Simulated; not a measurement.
# BN(111) (Fmm2 bulk, slab 7 Å thick) with one O in place of N in a 2 × 2 cell: relaxation and tunnelling images

Aim: relax BN(111) (Fmm2 bulk, slab 7 Å thick) with one O in place of N in a 2 × 2 cell, then simulate its STM images at several biases.

Program: an electronic-structure code. Level of theory: DFT PBEsol, scalar-relativistic, plane waves, PAW. These are calculated values, not measurements.

## 1. The starting structure

It takes space group P1 (No. 1, triclinic). The conventional cell has a = 5.003 Å, b = 7.425 Å, c = 23.901 Å, α = 90.00°, β = 90.00°, γ = 99.71°. N (site symmetry 1) is surrounded by 2 B at 1.44 Å. B (site symmetry 1) is surrounded by 3 N at 1.44 Å. Only part of the 32 independent sites is listed.

Structure file:

```xyz
32
Lattice="5.0034 0.0000 0.0000 -1.2524 7.3189 0.0000 0.0000 0.0000 23.9009" Properties=species:S:1:pos:R:3 pbc="T T T"
N     1.8766    3.2316    8.5000
N     1.2504    6.8910    8.5000
N     4.3783    3.2316    8.5000
N     3.7521    6.8910    8.5000
B     0.6260    3.0176    9.1902
B    -0.0002    6.6770    9.1902
B     3.1277    3.0176    9.1902
B     2.5015    6.6770    9.1902
N     0.6273    2.5897   10.5702
N     0.0011    6.2492   10.5702
N     3.1290    2.5897   10.5702
N     2.5028    6.2492   10.5702
B     1.8784    2.3757   11.2604
B     1.2522    6.0352   11.2604
B     4.3801    2.3757   11.2604
B     3.7539    6.0352   11.2604
N     1.8797    1.9478   12.6404
N     1.2535    5.6073   12.6404
N     4.3814    1.9478   12.6404
N     3.7552    5.6073   12.6404
B     0.6291    1.7338   13.3306
B     0.0029    5.3933   13.3306
B     3.1308    1.7338   13.3306
B     2.5046    5.3933   13.3306
N     0.6304    1.3060   14.7107
N     0.0042    4.9654   14.7107
N     3.1321    1.3060   14.7107
O     2.5059    4.9654   14.7107
B     1.8816    1.0920   15.4009
B     1.2553    4.7514   15.4009
B     4.3833    1.0920   15.4009
B     3.7571    4.7514   15.4009
```

Slab cut from the bulk at the bulk's listed lattice constants, lower half held.

## 2. Relaxing the atoms

input.yaml

```yaml
crystal:
  lattice:
    - [5.0034125, 0.0, 0.0]
    - [-1.25241156, 7.31892942, 0.0]
    - [0.0, 0.0, 23.9008573181]
  atoms:
    - { symbol: "N", position: [0.485584615, 0.44153474, 0.3556357785] }
    - { symbol: "N", position: [0.485584615, 0.94153474, 0.3556357785] }
    - { symbol: "N", position: [0.985584615, 0.44153474, 0.3556357785] }
    - { symbol: "N", position: [0.985584615, 0.94153474, 0.3556357785] }
    - { symbol: B, position: [0.22832164, 0.41229583, 0.3845136112] }
    - { symbol: B, position: [0.22832164, 0.91229583, 0.3845136112] }
    - { symbol: B, position: [0.72832164, 0.41229583, 0.3845136112] }
    - { symbol: B, position: [0.72832164, 0.91229583, 0.3845136112] }
    - { symbol: "N", position: [0.213943795, 0.353834835, 0.4422526486] }
    - { symbol: "N", position: [0.213943795, 0.853834835, 0.4422526486] }
    - { symbol: "N", position: [0.713943795, 0.353834835, 0.4422526486] }
    - { symbol: "N", position: [0.713943795, 0.853834835, 0.4422526486] }
    - { symbol: B, position: [0.456680825, 0.324595925, 0.4711304813] }
    - { symbol: B, position: [0.456680825, 0.824595925, 0.4711304813] }
    - { symbol: B, position: [0.956680825, 0.324595925, 0.4711304813] }
    - { symbol: B, position: [0.956680825, 0.824595925, 0.4711304813] }
    - { symbol: "N", position: [0.442302975, 0.26613493, 0.5288695187] }
    - { symbol: "N", position: [0.442302975, 0.76613493, 0.5288695187] }
    - { symbol: "N", position: [0.942302975, 0.26613493, 0.5288695187] }
    - { symbol: "N", position: [0.942302975, 0.76613493, 0.5288695187] }
    - { symbol: B, position: [0.185040005, 0.23689602, 0.5577473514] }
    - { symbol: B, position: [0.185040005, 0.73689602, 0.5577473514] }
    - { symbol: B, position: [0.685040005, 0.23689602, 0.5577473514] }
    - { symbol: B, position: [0.685040005, 0.73689602, 0.5577473514] }
    - { symbol: "N", position: [0.17066216, 0.178435025, 0.6154863888] }
    - { symbol: "N", position: [0.17066216, 0.678435025, 0.6154863888] }
    - { symbol: "N", position: [0.67066216, 0.178435025, 0.6154863888] }
    - { symbol: O, position: [0.67066216, 0.678435025, 0.6154863888], spin: 1.0 }
    - { symbol: B, position: [0.413399185, 0.149196115, 0.6443642215] }
    - { symbol: B, position: [0.413399185, 0.649196115, 0.6443642215] }
    - { symbol: B, position: [0.913399185, 0.149196115, 0.6443642215] }
    - { symbol: B, position: [0.913399185, 0.649196115, 0.6443642215] }
basis:
  ecutwfc: 420.0
  fft_grid_basis: typed
kpoints:
  mp_grid: { grid: [5, 4, 1] }
hamiltonian:
  xc: pbesol
  pseudopotentials: { kind: paw }
scf:
  occupations: { method: gaussian, width: 0.05 }
output:
  forces: true
  eigenvalues: true
  populations: true
efield:
  axis: 3
  dipole_correction: true
  ramp_width: 0.04
magnetization:
  spin_polarized: true
relax:
  adjacent_minimum: "off"
  f_tol: 0.04
  max_steps: 40
  constraints: [{ sites: [0, 1, 2, 3, 4, 5, 6, 7, 8, 9, 10, 11, 12, 13, 14, 15] }]
```

Run with:

```
$ dft run input.yaml --threads 4 --pin off --max-ram 8847MiB --backend cpu --events-out ev --progress --plain --runs-dir out
```

The log of the run:

```text
Warning: RAYON_NUM_THREADS=4 ignored (pool sized by the plan → 4); use --threads N
Engine: dft, x86_64-unknown-linux-gnu
Pseudopotentials: kind: paw
Pseudopotential: N, paw, valence charge 5, recommended cutoff 420 eV (normal), N.paw
Pseudopotential: B, paw, valence charge 3, recommended cutoff 420 eV (normal), B.paw
Pseudopotential: O, paw, valence charge 6, recommended cutoff 420 eV (normal), O.paw
Functional definition: PBEsol
  exchange = pbesol_x
  correlation = pbesol_c
Crystal: 32 atoms, lattice volume = 875.240 Å³
Basis set: ecut = 420 eV, 17139 PW (Γ), exchange–correlation on 72×100×320 points (8 copies of the dense FFT grid, shifted against one another)
Bands: 97, of which v1, the nominal top of the filled ones, is band 65 counted from 1 (64 counted from 0)
Symmetry: 1 space group operations
k-points: 11 of 20 (time reversal used)
Non-local potential: N, projectors of the file, l = 0: 2, l = 1: 2, l = 2: 1
Non-local potential: B, projectors of the file, l = 0: 2, l = 1: 2, l = 2: 1
Non-local potential: O, projectors of the file, l = 0: 2, l = 1: 2, l = 2: 1
PAW form: soft (Blöchl's): semilocal exchange-correlation on the pseudo side does not see the compensation charge
PAW frozen core: N, regenerated for the run's functional, and the local potential with it (the file was generated under x = pbe(κ = 0.804, μ = 0.2195149727645171), c = pbe(β = 0.06672455060314922))
PAW frozen core: B, regenerated for the run's functional, and the local potential with it (the file was generated under x = pbe(κ = 0.804, μ = 0.2195149727645171), c = pbe(β = 0.06672455060314922))
PAW frozen core: O, regenerated for the run's functional, and the local potential with it (the file was generated under x = pbe(κ = 0.804, μ = 0.2195149727645171), c = pbe(β = 0.06672455060314922))
PAW one-centre angular grid: N, 110 points (default); XC on 64 Gauss nodes
PAW one-centre angular grid: B, 110 points (default); XC on 64 Gauss nodes
PAW one-centre angular grid: O, 110 points (default); XC on 64 Gauss nodes
Starting moments: Σ|m| = 1 μB on 1 of 32 sites
Initial wavefunctions: pseudopotential atomic-orbital guess
Functional: x = pbesol(κ = 0.804, μ = 0.12345679012345678), c = pbesol(β = 0.046)
SCF iter   1: F=—  HF=-8730.730608 eV  |F-HF|=—  |Δ(HF+E_count)|=         —  Δρ=5.13e-2 (↑5.00e-2 ↓5.13e-2)  dr2=2.53e2  dr2_m=6.60e-1  M=0.102 μB ∫|m|=0.288 μB  β_m=0.30  ethr=3.10e-3  p=0.000 e·Å  D=2.30e-8 V/Å  ΔV_dip=-0.00 eV  dr2_dipole=8.18e1  V_vac-E_F(+/−)=6.96/6.96 eV  ⟨swp⟩=7.0  Hψ=10743  notcnv=0  defer=308
efield: sawtooth ramp at fractional position 0.9800 (placed from the atoms, in the widest stretch of the axis that holds none; the zero of the levels goes with the place), width 0.0400; the density the first Hamiltonian is built on has a dipole p = 0.000 e·Å; the dipole correction subtracts the counter field D = 2.30e-8 V/Å, which shifts the + side's vacuum level by -0.00 eV against the − side's; the planar-averaged density in the ramp window peaks in size at 3.7e-7 e/Å³
preconditioner: auto → LDOS  [metal: Δε(μ)=0.043 eV  Ē_g=15.398 eV  σ=0.050 eV  W_gap=0.41  n_scr=122 (ndim 8)  ℏωp=14.0 eV  f_vac=0.576  D(μ)=2.66/eV (n_scr^D=4)]
spin=Collinear: LDOS preconditioning applied to the charge; magnetization (m = ρ↑ − ρ↓) channel mixes plain (no charge-response kernel on spin).
SCF iter   2: F=—  HF=-9164.478512 eV  |F-HF|=—  |Δ(HF+E_count)|=    4.34e2  Δρ=1.30e-1 (↑1.28e-1 ↓1.30e-1)  dr2=1.30e4  dr2_m=3.61e-1  M=0.147 μB ∫|m|=0.237 μB  β_m=0.30  ethr=3.10e-3  p=5.953 e·Å  D=1.23e0 V/Å  ΔV_dip=-29.42 eV  dr2_dipole=8.24e3  V_vac-E_F(+/−)=-3.65/25.76 eV  ⟨swp⟩=31.3  Hψ=27613  notcnv=0  defer=612  κ⁻¹=1.0e0(r=1)
SCF iter   3: F=—  HF=-8705.276786 eV  |F-HF|=—  |Δ(HF+E_count)|=    4.59e2  Δρ=3.18e-2 (↑3.12e-2 ↓3.18e-2)  dr2=1.20e2  dr2_m=1.70e-1  M=0.074 μB ∫|m|=0.213 μB  β_m=0.30  ethr=3.10e-3  p=0.462 e·Å  D=9.56e-2 V/Å  ΔV_dip=-2.28 eV  dr2_dipole=4.15e1  V_vac-E_F(+/−)=7.08/9.36 eV  ⟨swp⟩=11.7  Hψ=17562  notcnv=0  defer=558  κ⁻¹=1.2e-4(r=2)
[... 116 lines left out ...]
  atom  24  B     -0.00129834    -0.00451560    -0.00755277
  atom  25  N     -0.00009952    -0.00573152     0.00649269
  atom  26  N     -0.00378423    -0.00062092     0.00527586
  atom  27  N     -0.00266014    -0.00925984     0.00653604
  atom  28  O     -0.00759150     0.01706680     0.01267817
  atom  29  B      0.00518898     0.00601149    -0.00352766
  atom  30  B      0.01573297    -0.01538588    -0.00959222
  atom  31  B     -0.00243866     0.00272814    -0.00315238
  atom  32  B     -0.00833631    -0.00971470    -0.00523174
  max |Σ_I F_I| component: 7.87e-5 eV/Å
--- Band table (eV; the first three rows and the last of 22) ---
[... 4 lines left out ...]
--- Relaxed structure (17 steps of the walk, 16 accepted, 0 SCFs on fresh bases) ---
  F+E_penalty+E_count = -8700.82207094 eV   max|allowed force component| = 1.707e-2 eV/Å
  atoms:
    - { symbol: N, position: [0.48558461499999994, 0.44153474, 0.3556357785] }
    - { symbol: N, position: [0.485584615, 0.94153474, 0.3556357785] }
    - { symbol: N, position: [0.985584615, 0.44153474, 0.3556357785] }
    - { symbol: N, position: [0.985584615, 0.94153474, 0.3556357785] }
    - { symbol: B, position: [0.22832164, 0.41229583, 0.38451361119999994] }
    - { symbol: B, position: [0.22832164, 0.9122958299999999, 0.38451361119999994] }
    - { symbol: B, position: [0.72832164, 0.41229583, 0.38451361119999994] }
    - { symbol: B, position: [0.7283216399999999, 0.9122958299999999, 0.38451361119999994] }
    - { symbol: N, position: [0.21394379499999996, 0.35383483499999996, 0.4422526486] }
    - { symbol: N, position: [0.21394379500000002, 0.853834835, 0.4422526486] }
    - { symbol: N, position: [0.7139437949999999, 0.35383483499999996, 0.4422526486] }
    - { symbol: N, position: [0.713943795, 0.853834835, 0.4422526486] }
    - { symbol: B, position: [0.45668082499999996, 0.32459592499999995, 0.47113048130000007] }
    - { symbol: B, position: [0.45668082499999996, 0.8245959249999999, 0.47113048130000007] }
    - { symbol: B, position: [0.956680825, 0.32459592499999995, 0.47113048130000007] }
    - { symbol: B, position: [0.956680825, 0.8245959249999999, 0.47113048130000007] }
    - { symbol: N, position: [0.4651060983648656, 0.28020067929274145, 0.5309024191533835] }
    - { symbol: N, position: [0.4207950461535913, 0.7628526511416125, 0.5300498887474496] }
    - { symbol: N, position: [0.9654889041690458, 0.2800953818324661, 0.5308645605995755] }
    - { symbol: N, position: [0.9221624464755962, 0.7637098597590087, 0.530036449188378] }
    - { symbol: B, position: [0.21119653222217305, 0.249469988539286, 0.5594606343242332] }
    - { symbol: B, position: [0.1634519864499503, 0.7465965079126546, 0.5599570541526541] }
    - { symbol: B, position: [0.711110402079703, 0.24890195525330822, 0.5590087323390297] }
    - { symbol: B, position: [0.6653730603692989, 0.751839770771355, 0.55740936106308] }
    - { symbol: N, position: [0.20685338149217936, 0.160904143507797, 0.6145421598985067] }
    - { symbol: N, position: [0.1433059279605342, 0.7554071729405534, 0.6218268386730367] }
    - { symbol: N, position: [0.7062401658779136, 0.15803644508243583, 0.6136175785780366] }
    - { symbol: O, position: [0.6448334975907775, 0.758710864932016, 0.6194878184707343] }
    - { symbol: B, position: [0.4406915201492481, 0.07950475169073104, 0.6319916205366533] }
    - { symbol: B, position: [0.40511283380955176, 0.8509891588044958, 0.6375905374962186] }
    - { symbol: B, position: [0.9400677716293797, 0.07824169090532801, 0.631764955759857] }
    - { symbol: B, position: [0.9187236157805599, 0.8503175630385028, 0.6373765385031203] }
--- Löwdin populations: 32 sites ---
  site symbol       q [e]    m [muB]
     0      N      5.1605    -0.8666
     1      N      5.1688     0.8370
     2      N      5.1606    -0.8664
     3      N      5.1691     0.8365
     4      B      2.6809     0.0717
     5      B      2.6791    -0.0681
     6      B      2.6809     0.0717
     7      B      2.6790    -0.0682
     8      N      5.3104    -0.0831
     9      N      5.3073     0.0750
    10      N      5.3102    -0.0834
    11      N      5.3070     0.0749
    12      B      2.6237     0.0101
    13      B      2.6113    -0.0062
    14      B      2.6238     0.0102
    15      B      2.6115    -0.0061
    16      N      5.3279    -0.0090
    17      N      5.3255     0.0092
    18      N      5.3269    -0.0095
    19      N      5.3244     0.0107
    20      B      2.6298     0.0048
    21      B      2.5956     0.0013
    22      B      2.6317     0.0061
    23      B      2.5241     0.0029
    24      N      5.2815    -0.0134
    25      N      5.3176    -0.0248
    26      N      5.2756    -0.0123
    27      O      6.2230    -0.0055
    28      B      2.8108     0.0839
    29      B      2.6994     0.1621
    30      B      2.8163     0.0890
    31      B      2.7075     0.2088
  spilling = 0.008514 (of n_electrons = 129.000000)
```

Caution: the run may have ended on a state that is not the lowest.

Run time: 33 min. Hardware: 4 threads of Intel Xeon 6975P-C (Granite Rapids), shared host; peak memory 4.5 GiB.

The steps of the relaxation:

```csv
step,E - E(step 1) (eV/cell),largest force component (eV/Å)
1,0.0000,2.7514
2,-0.3006,1.2499
3,-0.4643,0.3876
4,-0.5766,0.6465
5,-0.9389,1.7570
6,-1.6159,2.2800
7,-2.4019,2.2226
8,-3.4069,2.3549
9,-4.2581,2.2950
10,-5.0742,2.3292
11,-5.7809,1.3211
12,-6.0493,0.6242
13,-6.1280,1.3826
14,-6.1792,0.4953
15,-6.0012,1.1026
16,-6.1979,0.0837
17,-6.1988,0.0171
```

Step 1 is the start. Step 15 was tried and not accepted.

The cell repeats along c, and a dipole correction in the vacuum removes the field between the copies.

Atoms 1, 2, 3, 4, 5, 6, 7, 8, 9, 10, 11, 12, 13, 14, 15, 16, counted from 1, stay fixed.

This gives work function 3.68 eV (top face), 7.60 eV (bottom face); dipole along +c 0.793 e·Å per cell.

(Continued in part 2 of 2.)
